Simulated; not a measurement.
**C₂H₅BTe: reading failed and doubtful runs**

3 inputs were typed for C₂H₅BTe. Each is run as it stands; the log then has to tell whether the result can be used.

Computed with an electronic-structure code, Gaussian basis. Level: the settings change from run to run.

### Step 1. The relaxed structure

The structure was relaxed beforehand with PBE0-D4 in a triple-zeta def2 set. Te takes a core potential in def2 sets; no spin-orbit term is included.

SMILES `CC1B[Te]1`, 9 atoms, charge 0, spin multiplicity 1.

Atoms are counted from 1 here; the program's logs count them from 0.

Bond lengths: C1–C2 1.505 Å, C1–H5 1.092 Å, C1–H6 1.091 Å, C1–H7 1.097 Å, C2–B3 1.519 Å, C2–Te4 2.255 Å, C2–H8 1.088 Å, B3–Te4 2.093 Å, B3–H9 1.184 Å. Angles: C2–C1–H5 112.0°, C2–C1–H6 111.7°, C2–C1–H7 109.1°, H5–C1–H6 108.3°, H5–C1–H7 107.8°, H6–C1–H7 107.9°, C1–C2–B3 123.8°, C1–C2–Te4 117.7°, C1–C2–H8 114.0°, B3–C2–Te4 63.9°, B3–C2–H8 117.7°, Te4–C2–H8 108.2°, C2–B3–Te4 75.4°, C2–B3–H9 144.9°, Te4–B3–H9 139.6°, C2–Te4–B3 40.7°.

### Step 2. Input 1

in.yaml reads:

```yaml
crystal:
  periodic: [false, false, false]
  atoms:
    - {symbol: C, position_ang: [0.197077, 0.800381, -0.804059]}
    - {symbol: C, position_ang: [0.201456, -0.505134, -0.055475]}
    - {symbol: B, position_ang: [-0.172436, -0.640089, 1.410322]}
    - {symbol: Te, position_ang: [-1.788730, -1.474230, 0.374487]}
    - {symbol: H, position_ang: [-0.529243, 1.550565, -0.388921]}
    - {symbol: H, position_ang: [-0.529243, 1.500565, -0.388921]}
    - {symbol: H, position_ang: [1.190123, 1.259490, -0.728902]}
    - {symbol: H, position_ang: [0.861574, -1.258416, -0.481517]}
    - {symbol: H, position_ang: [0.155717, -0.391405, 2.520843]}
basis:
  gaussian: {orbitals: STO-3G}
total_charge: 1
magnetization: {spin_polarized: true, initial_magnetization: 1}
hamiltonian: {xc: {name: BLYP}, dispersion: d3bjatm}
output: {forces: true}
```

On the command line:

```bash
dft run in.yaml --threads 2 --pin off --events-out ev --progress --plain --max-ram 4352MiB
```

The program printed:

```text
Functional definition: BLYP
  name "BLYP"
  cite "Becke, Phys. Rev. A 38, 3098 (1988) doi:10.1103/PhysRevA.38.3098"
  cite "Lee, Yang & Parr, Phys. Rev. B 37, 785 (1988) doi:10.1103/PhysRevB.37.785"
  parameter beta = 0.0042
  parameter a = 0.04918
  parameter b = 0.132
  parameter c = 0.2533
  parameter d = 0.349
  exchange = b88_x(beta = beta)
  correlation = lyp_c(a = a, b = b, c = c, d = d)
555 factors; integrals over basis functions are off by at most 8.0e-5 eV
mean field evaluation 1: about -180737.1908 eV, gradient 1.8e1 eV
mean field evaluation 2: about -180707.6777 eV, gradient 4.9e1 eV
mean field evaluation 4: about -180740.5239 eV, gradient 7.7e0 eV
mean field evaluation 8: about -180741.0470 eV, gradient 2.9e-1 eV
mean field evaluation 16: about -180740.9104 eV, gradient 1.5e-3 eV
mean field evaluation 32: about -180738.4639 eV, gradient 5.0e0 eV
mean field -180740.91043990 eV, -6642.1059480770 hartree, gradient 1.4e-5 eV, S^2 0.754248; 4 other end points of the search recorded, 0 dependent functions left out
the calculation of the forces begins
reference -180740.91070589 eV, -6642.1059578519 hartree; 37, 36 occupied and 10, 11 virtual orbitals, 555 factors
Total energy: -180741.37000773 eV, -6642.1228368833 hartree
Atom 0 at     0.197077     0.800381    -0.804059 Å, force    11.130176   -13.219218    -6.694167 eV/Å
Atom 1 at     0.201456    -0.505134    -0.055475 Å, force    -1.740942     1.428427    -0.869610 eV/Å
Atom 2 at    -0.172436    -0.640089     1.410322 Å, force    -1.377830    -0.539287     1.999580 eV/Å
Atom 3 at    -1.788730    -1.474230     0.374487 Å, force    -0.043479    -0.199028     0.421780 eV/Å
Atom 4 at    -0.529243     1.550565    -0.388921 Å, force   -14.604479  5754.867666     9.409135 eV/Å
Atom 5 at    -0.529243     1.500565    -0.388921 Å, force     4.849018 -5744.237578    -2.563922 eV/Å
Atom 6 at     1.190123     1.259490    -0.728902 Å, force     0.512156     1.744257    -0.310599 eV/Å
Atom 7 at     0.861574    -1.258416    -0.481517 Å, force     1.100697    -0.069735    -0.960760 eV/Å
Atom 8 at     0.155717    -0.391405     2.520843 Å, force     0.174683     0.224497    -0.431438 eV/Å
Dipole moment:     0.901779     1.052625    -0.235365 e Å
```

It took 2.1 s on 2 threads of Intel Xeon Platinum 8488C, shared host.

What is wrong: It ended without an error, which proves nothing about the input. One atom was put on top of another. The shortest distance is 0.05 Å (H5–H6), against 1.09 Å in the relaxed molecule. It also asks for charge 1 and multiplicity 2, another species or state than the molecule above. Its energy is no property of the relaxed molecule. To mend it, restore the atom's position, and set charge and spin to those of the species named.

### Step 3. Input 2

in.yaml reads:

```yaml
crystal:
  periodic: [false, false, false]
  atoms:
    - {symbol: C, position_ang: [0.197077, 0.800381, -0.804059]}
    - {symbol: C, position_ang: [0.201456, -0.505134, -0.055475]}
    - {symbol: B, position_ang: [-0.172436, -0.640089, 1.410322]}
    - {symbol: Te, position_ang: [-1.788730, -1.474230, 0.374487]}
    - {symbol: H, position_ang: [-0.027039, 0.662538, -1.863678]}
    - {symbol: H, position_ang: [-0.529243, 1.500565, -0.388921]}
    - {symbol: H, position_ang: [1.190123, 1.259490, -0.728902]}
    - {symbol: H, position_ang: [0.861574, -1.258416, -0.481517]}
    - {symbol: H, position_ang: [0.155717, -0.391405, 2.520843]}
basis:
  gaussian: {orbitals: def2-TZVPP, point_charges: [{charge: 1.00, position_ang: [4.479, -0.676, 0.500]}]}
magnetization: {spin_polarized: true, initial_magnetization: 4}
hamiltonian: {xc: {name: revPBE0}}
output: {forces: true}
```

Launched as before.

The program printed:

```text
Functional definition: revPBE0
  name "revPBE0"
  cite "Zhang & Yang, Phys. Rev. Lett. 80, 890 (1998) doi:10.1103/PhysRevLett.80.890"
  cite "Adamo & Barone, J. Chem. Phys. 110, 6158 (1999) doi:10.1063/1.478522"
  cite "Perdew, Burke & Ernzerhof, Phys. Rev. Lett. 77, 3865 (1996) doi:10.1103/PhysRevLett.77.3865"
  parameter a = 0.25
  parameter kappa = 1.245
  parameter beta = 0.06672455060314922
  exchange = (1 - a)*pbe_x(kappa = kappa, mu = beta*pi^2/3) + a*exact_x
  correlation = pbe_c(beta = beta)
1262 factors; their error is unknown
mean field evaluation 1: about -10104.5958 eV, gradient 5.2e1 eV
mean field evaluation 2: about -10020.6250 eV, gradient 1.2e2 eV
mean field evaluation 4: about -10119.0435 eV, gradient 8.3e0 eV
mean field evaluation 8: about -10119.4758 eV, gradient 7.9e-1 eV
mean field evaluation 16: about -10119.6991 eV, gradient 9.5e-2 eV
mean field evaluation 32: about -10119.6992 eV, gradient 5.6e-5 eV
mean field -10119.69916192 eV, -371.8920848222 hartree, gradient 2.2e-5 eV, S^2 6.011260; 4 other end points of the search recorded, 0 dependent functions left out
the calculation of the forces begins
reference -10119.69920502 eV, -371.8920864059 hartree; 25, 21 occupied and 188, 192 virtual orbitals, 1262 factors
Total energy: -10119.69920502 eV, -371.8920864059 hartree
Atom 0 at     0.197077     0.800381    -0.804059 Å, force    -0.235633    -0.402003    -0.007290 eV/Å
Atom 1 at     0.201456    -0.505134    -0.055475 Å, force     5.134903     2.887362    -0.722459 eV/Å
Atom 2 at    -0.172436    -0.640089     1.410322 Å, force     0.233131     0.031013     0.725994 eV/Å
Atom 3 at    -1.788730    -1.474230     0.374487 Å, force    -5.355240    -2.528675     0.684486 eV/Å
Atom 4 at    -0.027039     0.662538    -1.863678 Å, force     0.098544     0.036098    -0.269034 eV/Å
Atom 5 at    -0.529243     1.500565    -0.388921 Å, force     0.043443     0.052678     0.072431 eV/Å
Atom 6 at     1.190123     1.259490    -0.728902 Å, force    -0.014172     0.220370    -0.113547 eV/Å
Atom 7 at     0.861574    -1.258416    -0.481517 Å, force     0.158303    -0.343395    -0.578450 eV/Å
Atom 8 at     0.155717    -0.391405     2.520843 Å, force     0.084509     0.051537     0.154818 eV/Å
Dipole moment:    -0.565425    -0.066779    -0.397494 e Å
```

It took 14 s on 2 threads of Intel Xeon Platinum 8488C, shared host; peak memory 0.62 GiB.

Diagnosis: The run converged, but a converged run isn't a right one. The spin is set far too high for this molecule. It asks for 4 unpaired electrons; the ground state has 0. Its energy belongs to an excited spin state, not the ground state. Fix: set initial_magnetization back to that of the ground state, and remove the point charge.

### Step 4. Input 3

in.yaml reads:

```yaml
crystal:
  periodic: [true, true, true]
  atoms:
    - {symbol: C, position_ang: [0.197077, 0.800381, -0.804059]}
    - {symbol: C, position_ang: [0.201456, -0.505134, -0.055475]}
    - {symbol: B, position_ang: [-0.172436, -0.640089, 1.410322]}
    - {symbol: Te, position_ang: [-1.788730, -1.474230, 0.374487]}
    - {symbol: H, position_ang: [-0.027039, 0.662538, -1.863678]}
    - {symbol: H, position_ang: [-0.529243, 1.500565, -0.388921]}
    - {symbol: H, position_ang: [1.190123, 1.259490, -0.728902]}
    - {symbol: H, position_ang: [0.861574, -1.258416, -0.481517]}
    - {symbol: H, position_ang: [0.155717, -0.391405, 2.520843]}
basis:
  gaussian: {orbitals: ANO-RCC-VTZP, final_grid: {core_spheres: 20, valence_spheres: 16, degree: 47}}
hamiltonian: {xc: {name: HSE06}, dispersion: d3bj}
scf: {lower_state_search: full}
output: {forces: true}
```

The command is unchanged.

The program printed:

```text
Error: YAML parse error: error: line 2 column 3: crystal: missing field `lattice` (a structure is typed as `lattice` and `atoms`, a molecule's as `atoms` in Å alone, or read from a run's directory, `checkpoint`)
 --> <input>:2:3
  |
1 | crystal:
2 |   periodic: [true, true, true]
  |   ^ crystal: missing field `lattice` (a structure is typed as `lattice` and `atoms`, a molecule's as `atoms` in Å alone, or read from a run's directory, `checkpoint`)
3 |   atoms:
4 |     - {symbol: C, position_ang: [0.197077, 0.800381, -0.804059]}
  |
```

Run time: 0.05 s. Hardware: 2 threads of Intel Xeon Platinum 8488C, shared host.

Diagnosis: Refused before any calculation. The molecule is marked periodic without a cell. To mend it, set periodic to false, or give a lattice.

### Step 5. How the tries ended

```tsv
input	level	ended	cause	time
1	BLYP/STO-3G	converged	one atom was put on top of another	2.1 s
2	revPBE0/def2-TZVPP	converged	the spin is set far too high for this molecule	14 s
3	HSE06/ANO-RCC-VTZP	refused	the molecule is marked periodic without a cell	0.05 s
```

In words: 2 converged, 1 refused. A refusal costs next to no computing time. The dangerous case is the input that converges on a wrong geometry, charge, spin, basis or grid: often only a look at the input shows it.
